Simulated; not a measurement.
# BeBH (triplet): correlated methods under varied settings at angle Be2–B1–H3 = 102.5°

What do other methods and options give for BeBH (triplet) at this geometry, and how long do they take?

Program: an electronic-structure code, Gaussian basis. Level of theory: the settings change from run to run. These are calculated values, not measurements.

11 further runs of the same task are left out: 7 that didn't finish, 4 set aside as unsound or not needed.

## 1. What is computed

The geometry derives from a PBE0/def2-TZVP stationary point (not a proven minimum). One angle is set to the value named; bond lengths are kept.

3 atoms, charge 0, spin multiplicity 3.

Atoms are counted from 1 here; the program's logs count them from 0.

Bond lengths: B1–Be2 1.813 Å, B1–H3 1.189 Å. Angles: Be2–B1–H3 102.5°.

## 2. MRCISD+Q(relaxed)(6,5)/def2-SVP

The input, in.yaml:

```yaml
crystal:
  periodic: [false, false, false]
  atoms:
    - {symbol: B, position_ang: [-0.526920, 0.000000, 0.566764]}
    - {symbol: Be, position_ang: [0.607762, 0.000000, -0.847021]}
    - {symbol: H, position_ang: [0.217550, 0.000000, 1.494355]}
basis:
  gaussian: {orbitals: def2-SVP}
magnetization: {spin_polarized: false, initial_magnetization: 2}
correlation: {method: fic_mrcisd_q_relaxed, electrons: outside_noble_gas, active_space: {window: {electrons: 6, orbitals: 5}, states: [{multiplicity: 3, weights: [1, 1, 1, 1]}], root: 3}}
```

The run is started by

```bash
> dft run in.yaml --threads 1 --pin off --events-out ev --progress --plain --max-ram 2393MiB
```

Log:

```text
Functional definition: HF
  name "HF"
  cite "Fock, Z. Phys. 61, 126 (1930) doi:10.1007/BF01340294"
  parent pbe
  exchange = exact_x
  correlation = 0
554 factors; integrals over basis functions are off by at most 2.2e-7 eV
mean field evaluation 1: about -1078.6671 eV, gradient 8.0e0 eV
mean field evaluation 2: about -1078.6692 eV, gradient 8.0e0 eV
mean field evaluation 4: about -1079.2841 eV, gradient 1.9e0 eV
mean field evaluation 8: about -1079.3256 eV, gradient 1.8e-1 eV
mean field evaluation 16: about -1079.3421 eV, gradient 1.1e-3 eV
mean field evaluation 32: about -1079.3337 eV, gradient 2.9e-1 eV
mean field evaluation 64: about -1080.2240 eV, gradient 7.7e-1 eV
mean field -1080.28743989 eV, -39.6998311709 hartree, gradient 1.1e-6 eV, S^2 2.000000; 6 other end points of the search recorded, 0 dependent functions left out
reference -1080.28743989 eV, -39.6998311709 hartree; 6, 4 occupied and 22, 24 virtual orbitals, 554 factors
state -1080.43515874 eV, -39.7052597383 hartree
state -1079.91077993 eV, -39.6859891728 hartree
state -1078.90223430 eV, -39.6489258044 hartree
state -1076.83066389 eV, -39.5727969957 hartree
contracted CI cycle   1: correlation 0.00000000 eV, 0.0000000000 hartree, residual 1.12e1 eV
contracted CI cycle   2: correlation -2.22584695 eV, -0.0817983666 hartree, residual 2.07e0 eV
contracted CI cycle   3: correlation -2.32486402 eV, -0.0854371769 hartree, residual 6.85e-1 eV
contracted CI cycle   4: correlation -2.33668060 eV, -0.0858714284 hartree, residual 2.78e-1 eV
contracted CI cycle   5: correlation -2.33908763 eV, -0.0859598851 hartree, residual 1.26e-1 eV
contracted CI cycle   6: correlation -2.33948823 eV, -0.0859746066 hartree, residual 4.92e-2 eV
contracted CI cycle   7: correlation -2.33955331 eV, -0.0859769982 hartree, residual 1.78e-2 eV
contracted CI cycle   8: correlation -2.33956088 eV, -0.0859772766 hartree, residual 6.25e-3 eV
contracted CI cycle   9: correlation -2.33956193 eV, -0.0859773152 hartree, residual 2.44e-3 eV
contracted CI cycle  10: correlation -2.33956212 eV, -0.0859773221 hartree, residual 1.03e-3 eV
state -1080.43515874 eV, -39.7052597383 hartree; corrected -1082.91736164 eV, -39.7964790124 hartree
contracted CI cycle   1: correlation 0.00000000 eV, 0.0000000000 hartree, residual 1.13e1 eV
contracted CI cycle   2: correlation -2.43552910 eV, -0.0895040434 hartree, residual 2.53e0 eV
contracted CI cycle   3: correlation -2.60500283 eV, -0.0957320884 hartree, residual 1.24e0 eV
contracted CI cycle   4: correlation -2.64515485 eV, -0.0972076480 hartree, residual 4.44e-1 eV
contracted CI cycle   5: correlation -2.65152786 eV, -0.0974418516 hartree, residual 2.13e-1 eV
contracted CI cycle   6: correlation -2.65281412 eV, -0.0974891207 hartree, residual 9.90e-2 eV
contracted CI cycle   7: correlation -2.65309526 eV, -0.0974994525 hartree, residual 4.26e-2 eV
contracted CI cycle   8: correlation -2.65315509 eV, -0.0975016512 hartree, residual 2.24e-2 eV
contracted CI cycle   9: correlation -2.65317150 eV, -0.0975022542 hartree, residual 1.09e-2 eV
contracted CI cycle  10: correlation -2.65317493 eV, -0.0975023803 hartree, residual 4.70e-3 eV
contracted CI cycle  11: correlation -2.65317567 eV, -0.0975024073 hartree, residual 2.42e-3 eV
contracted CI cycle  12: correlation -2.65317585 eV, -0.0975024140 hartree, residual 1.15e-3 eV
contracted CI cycle  13: correlation -2.65317590 eV, -0.0975024158 hartree, residual 6.06e-4 eV
state -1079.91077993 eV, -39.6859891728 hartree; corrected -1082.80123905 eV, -39.7922115860 hartree
contracted CI cycle   1: correlation 0.00000000 eV, 0.0000000000 hartree, residual 1.10e1 eV
contracted CI cycle   2: correlation -2.27735443 eV, -0.0836912317 hartree, residual 2.02e0 eV
contracted CI cycle   3: correlation -2.38157022 eV, -0.0875210913 hartree, residual 9.98e-1 eV
contracted CI cycle   4: correlation -2.40566378 eV, -0.0884065133 hartree, residual 4.28e-1 eV
contracted CI cycle   5: correlation -2.41247288 eV, -0.0886567431 hartree, residual 2.49e-1 eV
contracted CI cycle   6: correlation -2.41478746 eV, -0.0887418023 hartree, residual 1.68e-1 eV
contracted CI cycle   7: correlation -2.41590735 eV, -0.0887829574 hartree, residual 1.01e-1 eV
contracted CI cycle   8: correlation -2.41642876 eV, -0.0888021188 hartree, residual 8.45e-2 eV
contracted CI cycle   9: correlation -2.41716006 eV, -0.0888289939 hartree, residual 1.63e-1 eV
contracted CI cycle  10: correlation -2.41424980 eV, -0.0887220437 hartree, residual 2.65e-1 eV
contracted CI cycle  11: correlation -2.41553747 eV, -0.0887693647 hartree, residual 8.17e-2 eV
contracted CI cycle  12: correlation -2.41572589 eV, -0.0887762890 hartree, residual 3.43e-2 eV
contracted CI cycle  13: correlation -2.41576511 eV, -0.0887777303 hartree, residual 1.64e-2 eV
contracted CI cycle  14: correlation -2.41577380 eV, -0.0887780498 hartree, residual 7.57e-3 eV
contracted CI cycle  15: correlation -2.41577547 eV, -0.0887781110 hartree, residual 3.79e-3 eV
contracted CI cycle  16: correlation -2.41577592 eV, -0.0887781277 hartree, residual 2.04e-3 eV
contracted CI cycle  17: correlation -2.41577605 eV, -0.0887781325 hartree, residual 8.84e-4 eV
state -1078.90223430 eV, -39.6489258044 hartree; corrected -1081.49031700 eV, -39.7440360894 hartree
contracted CI cycle   1: correlation 0.00000000 eV, 0.0000000000 hartree, residual 1.14e1 eV
contracted CI cycle   2: correlation -2.73680647 eV, -0.1005757825 hartree, residual 2.69e0 eV
contracted CI cycle   3: correlation -3.01246070 eV, -0.1107058887 hartree, residual 2.40e0 eV
contracted CI cycle   4: correlation -3.43408414 eV, -0.1262002646 hartree, residual 3.16e0 eV
contracted CI cycle   5: correlation -2.84715159 eV, -0.1046308909 hartree, residual 2.54e0 eV
contracted CI cycle   6: correlation -3.02646933 eV, -0.1112206964 hartree, residual 1.59e0 eV
contracted CI cycle   7: correlation -3.14905683 eV, -0.1157257040 hartree, residual 1.34e0 eV
contracted CI cycle   8: correlation -3.25512498 eV, -0.1196236365 hartree, residual 1.35e0 eV
contracted CI cycle   9: correlation -2.44384884 eV, -0.0898097884 hartree, residual 4.26e0 eV
contracted CI cycle  10: correlation -2.83796705 eV, -0.1042933656 hartree, residual 1.67e0 eV
contracted CI cycle  11: correlation -3.01681325 eV, -0.1108658422 hartree, residual 2.24e0 eV
contracted CI cycle  12: correlation -2.56497079 eV, -0.0942609381 hartree, residual 3.44e0 eV
contracted CI cycle  13: correlation -2.89480392 eV, -0.1063820817 hartree, residual 1.71e0 eV
contracted CI cycle  14: correlation -3.00817857 eV, -0.1105485233 hartree, residual 1.00e0 eV
contracted CI cycle  15: correlation -1.91876151 eV, -0.0705131851 hartree, residual 5.67e0 eV
contracted CI cycle  16: correlation -2.97607593 eV, -0.1093687730 hartree, residual 2.09e0 eV
contracted CI cycle  17: correlation -3.09096617 eV, -0.1135909115 hartree, residual 1.01e0 eV
contracted CI cycle  18: correlation -2.94276499 eV, -0.1081446187 hartree, residual 1.51e0 eV
contracted CI cycle  19: correlation -2.99671071 eV, -0.1101270873 hartree, residual 6.96e-1 eV
contracted CI cycle  20: correlation -3.03022055 eV, -0.1113585512 hartree, residual 8.89e-1 eV
contracted CI cycle  21: correlation -2.48119138 eV, -0.0911821015 hartree, residual 3.65e0 eV
contracted CI cycle  22: correlation -2.90027535 eV, -0.1065831533 hartree, residual 2.13e0 eV
contracted CI cycle  23: correlation -3.11252944 eV, -0.1143833472 hartree, residual 1.39e0 eV
contracted CI cycle  24: correlation -2.66213076 eV, -0.0978315009 hartree, residual 2.67e0 eV
contracted CI cycle  25: correlation -2.99200805 eV, -0.1099542677 hartree, residual 1.62e0 eV
contracted CI cycle  26: correlation -3.09003223 eV, -0.1135565901 hartree, residual 8.14e-1 eV
contracted CI cycle  27: correlation -3.14912560 eV, -0.1157282311 hartree, residual 9.28e-1 eV
contracted CI cycle  28: correlation -2.85099998 eV, -0.1047723169 hartree, residual 3.07e0 eV
contracted CI cycle  29: correlation -3.08050426 eV, -0.1132064436 hartree, residual 1.33e0 eV
contracted CI cycle  30: correlation -3.19472300 eV, -0.1174039047 hartree, residual 1.26e0 eV
contracted CI cycle  31: correlation -2.93663210 eV, -0.1079192391 hartree, residual 1.81e0 eV
contracted CI cycle  32: correlation -3.01277264 eV, -0.1107173525 hartree, residual 6.06e-1 eV
contracted CI cycle  33: correlation -2.74525528 eV, -0.1008862709 hartree, residual 4.23e0 eV
contracted CI cycle  34: correlation -2.96493686 eV, -0.1089594198 hartree, residual 7.53e-1 eV
contracted CI cycle  35: correlation -3.01257097 eV, -0.1107099412 hartree, residual 9.52e-1 eV
contracted CI cycle  36: correlation -2.77682317 eV, -0.1020463693 hartree, residual 2.74e0 eV
contracted CI cycle  37: correlation -2.97435860 eV, -0.1093056625 hartree, residual 1.03e0 eV
contracted CI cycle  38: correlation -3.00463530 eV, -0.1104183107 hartree, residual 4.56e-1 eV
contracted CI cycle  39: correlation -2.77838826 eV, -0.1021038853 hartree, residual 3.87e0 eV
contracted CI cycle  40: correlation -2.98076153 eV, -0.1095409660 hartree, residual 6.65e-1 eV
contracted CI cycle  41: correlation -3.00479028 eV, -0.1104240061 hartree, residual 4.79e-1 eV
contracted CI cycle  42: correlation -3.06571418 eV, -0.1126629180 hartree, residual 1.56e0 eV
contracted CI cycle  43: correlation -2.99171290 eV, -0.1099434212 hartree, residual 6.12e-1 eV
contracted CI cycle  44: correlation -3.00196910 eV, -0.1103203295 hartree, residual 1.95e-1 eV
contracted CI cycle  45: correlation -3.00862792 eV, -0.1105650367 hartree, residual 4.60e-1 eV
contracted CI cycle  46: correlation -2.99193525 eV, -0.1099515923 hartree, residual 5.61e-1 eV
contracted CI cycle  47: correlation -3.00310865 eV, -0.1103622073 hartree, residual 2.17e-1 eV
contracted CI cycle  48: correlation -3.00503534 eV, -0.1104330118 hartree, residual 9.32e-2 eV
contracted CI cycle  49: correlation -3.01037484 eV, -0.1106292350 hartree, residual 8.47e-1 eV
contracted CI cycle  50: correlation -3.00379126 eV, -0.1103872928 hartree, residual 1.20e-1 eV
contracted CI cycle  51: correlation -3.00477470 eV, -0.1104234333 hartree, residual 8.10e-2 eV
contracted CI cycle  52: correlation -3.00532127 eV, -0.1104435195 hartree, residual 8.25e-2 eV
contracted CI cycle  53: correlation -3.00393484 eV, -0.1103925692 hartree, residual 2.45e-1 eV
contracted CI cycle  54: correlation -3.00486565 eV, -0.1104267759 hartree, residual 4.59e-2 eV
contracted CI cycle  55: correlation -3.00504305 eV, -0.1104332952 hartree, residual 5.67e-2 eV
contracted CI cycle  56: correlation -3.00546360 eV, -0.1104487500 hartree, residual 1.14e-1 eV
contracted CI cycle  57: correlation -3.00490881 eV, -0.1104283620 hartree, residual 5.67e-2 eV
contracted CI cycle  58: correlation -3.00502445 eV, -0.1104326115 hartree, residual 2.07e-2 eV
contracted CI cycle  59: correlation -3.00515011 eV, -0.1104372297 hartree, residual 7.85e-2 eV
contracted CI cycle  60: correlation -3.00488961 eV, -0.1104276565 hartree, residual 4.78e-2 eV
contracted CI cycle  61: correlation -3.00500556 eV, -0.1104319174 hartree, residual 3.18e-2 eV
contracted CI cycle  62: correlation -3.00510459 eV, -0.1104355567 hartree, residual 4.97e-2 eV
contracted CI cycle  63: correlation -3.00491231 eV, -0.1104284905 hartree, residual 4.82e-2 eV
contracted CI cycle  64: correlation -3.00497822 eV, -0.1104309129 hartree, residual 1.44e-2 eV
contracted CI cycle  65: correlation -3.00503745 eV, -0.1104330895 hartree, residual 5.57e-2 eV
contracted CI cycle  66: correlation -3.00494045 eV, -0.1104295248 hartree, residual 2.37e-2 eV
contracted CI cycle  67: correlation -3.00496938 eV, -0.1104305877 hartree, residual 1.59e-2 eV
contracted CI cycle  68: correlation -3.00498238 eV, -0.1104310657 hartree, residual 1.24e-2 eV
contracted CI cycle  69: correlation -3.00495805 eV, -0.1104301716 hartree, residual 2.63e-2 eV
contracted CI cycle  70: correlation -3.00497114 eV, -0.1104306526 hartree, residual 5.53e-3 eV
contracted CI cycle  71: correlation -3.00497429 eV, -0.1104307683 hartree, residual 7.29e-3 eV
contracted CI cycle  72: correlation -3.00500587 eV, -0.1104319287 hartree, residual 6.70e-2 eV
contracted CI cycle  73: correlation -3.00497252 eV, -0.1104307033 hartree, residual 5.71e-3 eV
contracted CI cycle  74: correlation -3.00497373 eV, -0.1104307476 hartree, residual 2.54e-3 eV
contracted CI cycle  75: correlation -3.00497463 eV, -0.1104307807 hartree, residual 5.33e-3 eV
contracted CI cycle  76: correlation -3.00497302 eV, -0.1104307217 hartree, residual 4.04e-3 eV
contracted CI cycle  77: correlation -3.00497379 eV, -0.1104307498 hartree, residual 2.36e-3 eV
contracted CI cycle  78: correlation -3.00497401 eV, -0.1104307581 hartree, residual 1.10e-3 eV
contracted CI cycle  79: correlation -3.00497662 eV, -0.1104308538 hartree, residual 3.40e-2 eV
contracted CI cycle  80: correlation -3.00497388 eV, -0.1104307534 hartree, residual 1.07e-3 eV
contracted CI cycle  81: correlation -3.00497397 eV, -0.1104307566 hartree, residual 9.63e-4 eV
contracted CI cycle  82: correlation -3.00497403 eV, -0.1104307588 hartree, residual 8.19e-4 eV
contracted CI cycle  83: correlation -3.00497391 eV, -0.1104307544 hartree, residual 1.89e-3 eV
contracted CI cycle  84: correlation -3.00497398 eV, -0.1104307569 hartree, residual 4.25e-4 eV
contracted CI cycle  85: correlation -3.00497400 eV, -0.1104307575 hartree, residual 4.84e-4 eV
contracted CI cycle  86: correlation -3.00497405 eV, -0.1104307596 hartree, residual 1.65e-3 eV
contracted CI cycle  87: correlation -3.00497399 eV, -0.1104307571 hartree, residual 5.41e-4 eV
contracted CI cycle  88: correlation -3.00497399 eV, -0.1104307574 hartree, residual 1.54e-4 eV
contracted CI cycle  89: correlation -3.00497400 eV, -0.1104307576 hartree, residual 4.19e-4 eV
contracted CI cycle  90: correlation -3.00497399 eV, -0.1104307572 hartree, residual 3.87e-4 eV
contracted CI cycle  91: correlation -3.00497399 eV, -0.1104307574 hartree, residual 1.95e-4 eV
contracted CI cycle  92: correlation -3.00497400 eV, -0.1104307575 hartree, residual 1.47e-4 eV
contracted CI cycle  93: correlation -3.00497397 eV, -0.1104307567 hartree, residual 2.10e-3 eV
contracted CI cycle  94: correlation -3.00497399 eV, -0.1104307574 hartree, residual 1.15e-4 eV
contracted CI cycle  95: correlation -3.00497400 eV, -0.1104307575 hartree, residual 1.87e-4 eV
contracted CI cycle  96: correlation -3.00497398 eV, -0.1104307570 hartree, residual 9.77e-4 eV
contracted CI cycle  97: correlation -3.00497399 eV, -0.1104307574 hartree, residual 1.52e-4 eV
contracted CI cycle  98: correlation -3.00497399 eV, -0.1104307574 hartree, residual 9.02e-5 eV
contracted CI cycle  99: correlation -3.00497399 eV, -0.1104307573 hartree, residual 7.06e-4 eV
contracted CI cycle 100: correlation -3.00497399 eV, -0.1104307574 hartree, residual 6.48e-5 eV
contracted CI cycle 101: correlation -3.00497399 eV, -0.1104307574 hartree, residual 7.75e-5 eV
contracted CI cycle 102: correlation -3.00497400 eV, -0.1104307575 hartree, residual 6.78e-4 eV
contracted CI cycle 103: correlation -3.00497399 eV, -0.1104307574 hartree, residual 6.04e-5 eV
contracted CI cycle 104: correlation -3.00497399 eV, -0.1104307574 hartree, residual 2.30e-5 eV
contracted CI cycle 105: correlation -3.00497399 eV, -0.1104307574 hartree, residual 6.65e-5 eV
contracted CI cycle 106: correlation -3.00497399 eV, -0.1104307574 hartree, residual 4.01e-5 eV
state -1076.83066389 eV, -39.5727969957 hartree; corrected -1080.24599303 eV, -39.6983080268 hartree
Total energy: -1080.24599303 eV, -39.6983080268 hartree
```

It took 2 s on 1 thread of Intel Xeon at 2.60GHz, shared host.


## 3. CCSD on ROHF/6-31G

The input, in.yaml:

```yaml
crystal:
  periodic: [false, false, false]
  atoms:
    - {symbol: B, position_ang: [-0.526920, 0.000000, 0.566764]}
    - {symbol: Be, position_ang: [0.607762, 0.000000, -0.847021]}
    - {symbol: H, position_ang: [0.217550, 0.000000, 1.494355]}
basis:
  gaussian: {orbitals: 6-31G}
magnetization: {spin_polarized: false, initial_magnetization: 2}
correlation: {method: ccsd, electrons: all}
```

The command is unchanged.

Log:

```text
Functional definition: HF
  name "HF"
  cite "Fock, Z. Phys. 61, 126 (1930) doi:10.1007/BF01340294"
  parent pbe
  exchange = exact_x
  correlation = 0
283 factors; integrals over basis functions are off by at most 2.5e-4 eV
mean field evaluation 1: about -1079.3838 eV, gradient 7.4e0 eV
mean field evaluation 2: about -1079.3851 eV, gradient 7.4e0 eV
mean field evaluation 4: about -1079.9565 eV, gradient 1.5e0 eV
mean field evaluation 8: about -1079.9819 eV, gradient 1.6e-1 eV
mean field evaluation 16: about -1079.9924 eV, gradient 1.2e-3 eV
mean field evaluation 32: about -1080.9113 eV, gradient 2.0e-3 eV
mean field evaluation 64: about -1080.9086 eV, gradient 2.1e-1 eV
mean field evaluation 96: about -1077.3823 eV, gradient 1.3e1 eV
mean field evaluation 128: about -1078.6408 eV, gradient 4.3e0 eV
mean field evaluation 160: about -1078.1581 eV, gradient 9.7e-2 eV
mean field -1080.91130027 eV, -39.7227576169 hartree, gradient 4.5e-6 eV, S^2 2.000000; 6 other end points of the search recorded, 0 dependent functions left out
mean field evaluation 192: about -1080.7185 eV, gradient 9.9e-1 eV
determinant -1080.91130027 eV, -39.7227576169 hartree, with singles and doubles -1082.71030971 eV, -39.7888699943 hartree
determinant -1079.99237704 eV, -39.6889878111 hartree, with singles and doubles -1082.61505933 eV, -39.7853696077 hartree
determinant -1078.15793737 eV, -39.6215733968 hartree, with singles and doubles -1080.91142215 eV, -39.7227620960 hartree
determinant -1080.91130027 eV, -39.7227576169 hartree, with singles and doubles -1082.71047700 eV, -39.7888761421 hartree
determinant -1079.99237704 eV, -39.6889878111 hartree, with singles and doubles -1082.61709257 eV, -39.7854443276 hartree
reference -1080.91130027 eV, -39.7227576169 hartree; 6, 4 occupied and 14, 16 virtual orbitals, 283 factors
second order -1.24352163 eV of doubles, -0.02564162 eV of singles
cycle   1  -1.79917179 eV  change    4.9e-6 eV  update   3.7e-6
Total energy: -1082.71047206 eV, -39.7888759608 hartree
```

Wall time 0.57 s (1 thread of Intel Xeon at 2.60GHz, shared host).

From the report: correlation -1.7992 eV; T1 0.023; largest double amplitude 0.06.

## 4. CASSCF(2,6)/def2-SVP

in.yaml: that of step 3 with these lines changed.

```diff
@@ -7,4 +7,4 @@
 basis:
-  gaussian: {orbitals: 6-31G}
+  gaussian: {orbitals: def2-SVP}
 magnetization: {spin_polarized: false, initial_magnetization: 2}
-correlation: {method: ccsd, electrons: all}
+correlation: {active_space: {window: {electrons: 2, orbitals: 6}, states: [{multiplicity: 3, weights: [1, 0.5]}]}}
```

Same command.

Log:

```text
Functional definition: HF
  name "HF"
  cite "Fock, Z. Phys. 61, 126 (1930) doi:10.1007/BF01340294"
  parent pbe
  exchange = exact_x
  correlation = 0
554 factors; integrals over basis functions are off by at most 2.2e-7 eV
mean field evaluation 1: about -1078.6671 eV, gradient 8.0e0 eV
mean field evaluation 2: about -1078.6692 eV, gradient 8.0e0 eV
mean field evaluation 4: about -1079.2841 eV, gradient 1.9e0 eV
mean field evaluation 8: about -1079.3256 eV, gradient 1.8e-1 eV
mean field evaluation 16: about -1079.3421 eV, gradient 1.1e-3 eV
mean field evaluation 32: about -1079.3337 eV, gradient 2.9e-1 eV
mean field evaluation 64: about -1080.2240 eV, gradient 7.7e-1 eV
mean field -1080.28743989 eV, -39.6998311709 hartree, gradient 1.7e-6 eV, S^2 2.000000; 6 other end points of the search recorded, 0 dependent functions left out
reference -1080.28743989 eV, -39.6998311709 hartree; 6, 4 occupied and 22, 24 virtual orbitals, 554 factors
state -1080.25784910 eV, -39.6987437292 hartree
state -1079.63380772 eV, -39.6758106318 hartree
Total energy: -1080.04983531 eV, -39.6910993634 hartree
```

Wall time 0.6 s (1 thread of Intel Xeon at 2.60GHz, shared host).

From the report: 36 determinants; active occupations (of the averaged states) 0.98, 0.68, 0.32, 0.02, 0.00, 0.00.

(Continued in part 2 of 2.)
